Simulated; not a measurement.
# Molecular dynamics of RbAuBr3

The input (input.yaml):

```yaml
accuracy: low
crystal:
  lattice:
    - [-13.099035, 0.0, 0.0]
    - [0.0, -7.476805, 0.0]
    - [-4.390753, 0.0, 7.620615]
  atoms:
    - { symbol: Rb, position: [0.67938015, 0.41810722, 0.36654961] }
    - { symbol: Rb, position: [0.24859733, 0.4828471, 0.744294] }
    - { symbol: Au, position: [0.50134105, 0.47317486, -0.00509283] }
    - { symbol: Au, position: [-0.00825721, 0.51383193, 0.54129392] }
    - { symbol: Br, position: [0.20442472, 0.50930094, 0.41539158] }
    - { symbol: Br, position: [0.74698517, 0.52796683, 0.72746306] }
    - { symbol: Br, position: [0.90973071, 0.79527412, 0.79979301] }
    - { symbol: Br, position: [-0.09470207, 0.75515323, 0.18131315] }
    - { symbol: Br, position: [0.03890013, 0.20029566, 0.12213227] }
    - { symbol: Br, position: [0.90291966, 0.32690471, 0.92115283] }
    - { symbol: Rb, position: [0.26722154, -0.1558802, 0.21199388] }
    - { symbol: Rb, position: [0.66621518, 0.05712453, 0.91151285] }
    - { symbol: Au, position: [0.06074286, 0.04944091, -0.11806917] }
    - { symbol: Au, position: [0.45634869, 0.03980663, 0.46860247] }
    - { symbol: Br, position: [0.64960214, -0.06316645, 0.41084141] }
    - { symbol: Br, position: [0.2266037, 0.07974875, 0.52867777] }
    - { symbol: Br, position: [0.45393372, 0.23969855, 0.83459176] }
    - { symbol: Br, position: [0.4875304, 0.24214043, 0.19726436] }
    - { symbol: Br, position: [0.50708505, 0.67142245, 0.22938663] }
    - { symbol: Br, position: [0.53956348, 0.78914121, 0.77798346] }
basis:
  ecutwfc: 420.0
kpoints:
  mp_grid: { grid: [2, 2, 2] }
hamiltonian:
  xc: pbe
  dispersion: d3bj
scf:
  occupations: { method: fermi_dirac, width: 0.3 }
  lower_state_search: "off"
md:
  timestep: 2.25
  n_steps: 220
  ensemble: nvt_langevin
  temperature: 2800.0
  initial_velocities: maxwell_boltzmann
  seed: 943919
  friction: 0.02
  temperature_schedule:
    - { n_steps: 165, end_temperature: 300.0 }
    - { n_steps: 55, end_temperature: 300.0 }
```

Command:

```bash
$ dft run input.yaml --threads 4 --pin off --max-ram 10240MiB --backend cpu --events-out ev --progress --plain --runs-dir out
```

It goes on from the last frame of an earlier run, with new velocities.

Output, in part (step lines):

```
md step     0: t =     0.00 fs  T =  2660.0 K (target 2800.0 K)  F+E_penalty+E_count = -99081.13716688 eV  E_kin = 6.876632 eV  (10 SCF iters)
md step     1: t =     2.25 fs  T =  3073.3 K (target 2792.4 K)  F+E_penalty+E_count = -99081.12902689 eV  E_kin = 7.945082 eV  (8 SCF iters)
md step     2: t =     4.50 fs  T =  3223.3 K (target 2777.3 K)  F+E_penalty+E_count = -99081.11360182 eV  E_kin = 8.332881 eV  (8 SCF iters)
md step     3: t =     6.75 fs  T =  3254.6 K (target 2762.1 K)  F+E_penalty+E_count = -99081.08966768 eV  E_kin = 8.413761 eV  (8 SCF iters)
md step     4: t =     9.00 fs  T =  3146.2 K (target 2747.0 K)  F+E_penalty+E_count = -99081.06835127 eV  E_kin = 8.133528 eV  (8 SCF iters)
md step     5: t =    11.25 fs  T =  3204.9 K (target 2731.8 K)  F+E_penalty+E_count = -99081.05534173 eV  E_kin = 8.285279 eV  (7 SCF iters)
md step     6: t =    13.50 fs  T =  3347.8 K (target 2716.7 K)  F+E_penalty+E_count = -99081.03358109 eV  E_kin = 8.654658 eV  (7 SCF iters)
md step     7: t =    15.75 fs  T =  3011.5 K (target 2701.5 K)  F+E_penalty+E_count = -99081.00709979 eV  E_kin = 7.785361 eV  (7 SCF iters)
[... lines left out ...]
md step   219: t =   492.75 fs  T =   526.5 K (target 300.0 K)  F+E_penalty+E_count = -99084.82729329 eV  E_kin = 1.361200 eV  (5 SCF iters)
md step   220: t =   495.00 fs  T =   489.2 K (target 300.0 K)  F+E_penalty+E_count = -99084.82644088 eV  E_kin = 1.264676 eV  (7 SCF iters)
```

The steps, from the saved trajectory:

```
time (fs)  T (K)  potential energy less start (eV)
      0.0   2660                             0.000
     15.8   3012                             0.130
     31.5   2210                             0.129
     47.2   2325                             0.145
     63.0   2209                            -0.020
     78.8   2474                            -0.442
     94.5   2655                             0.058
    110.2   1572                             0.837
    126.0   1915                             0.202
    141.8   2873                            -0.631
    157.5   2368                            -1.015
    173.2   1537                            -1.231
    189.0    991                            -1.189
    204.8   1205                            -1.371
    220.5   1463                            -1.748
    236.2   1180                            -1.926
    252.0   1515                            -1.871
    267.8   1536                            -1.709
    283.5   1417                            -1.557
    299.2   1276                            -1.624
    315.0   1244                            -1.834
    330.8   1053                            -1.977
    346.5    777                            -2.264
    362.2    721                            -2.605
    378.0    622                            -2.757
    393.8    525                            -2.936
    409.5    559                            -3.199
    425.2    507                            -3.364
    441.0    528                            -3.382
    456.8    545                            -3.463
    472.5    557                            -3.577
    488.2    518                            -3.679
```

All steps were run. The schedule's set-point averaged 510 K over the second half and the system 871 K, so it lags behind the ramp. A run of 0.49 ps of so small a system gives no equilibrium averages. Limits of this set-up: coarse k mesh, low accuracy level.

Mean squared displacements from the first frame to the last, about the centre of mass: Rb 0.47 Å², Au 0.38 Å², Br 0.81 Å².

Last frame:

```xyz
20
Lattice="-13.0990 0.0000 0.0000 0.0000 -7.4768 0.0000 -4.3908 0.0000 7.6206" Properties=species:S:1:pos:R:3
Rb -10.163 -3.624 2.493
Rb -5.646 -3.370 5.208
Au -6.165 -3.268 -0.049
Au -1.391 -3.586 4.124
Br -3.422 -3.071 2.796
Br -13.102 -3.982 6.236
Br -15.701 -6.330 6.370
Br -0.664 -5.594 1.491
Br -2.130 -1.313 0.413
Br -16.123 -2.344 7.388
Rb -4.243 1.264 1.274
Rb -12.759 0.183 7.050
Au -0.001 -0.228 -0.126
Au -8.410 0.150 3.748
Br -10.537 0.357 2.515
Br -5.890 -0.223 4.382
Br -9.423 -1.320 5.509
Br -6.928 -1.768 1.650
Br -7.535 -5.534 2.264
Br -9.741 -5.153 6.080
```

The run took 48 min on 4 threads of Intel(R) Xeon(R) Processor @ 2.70GHz (shared host), peak memory 2.9 GiB.
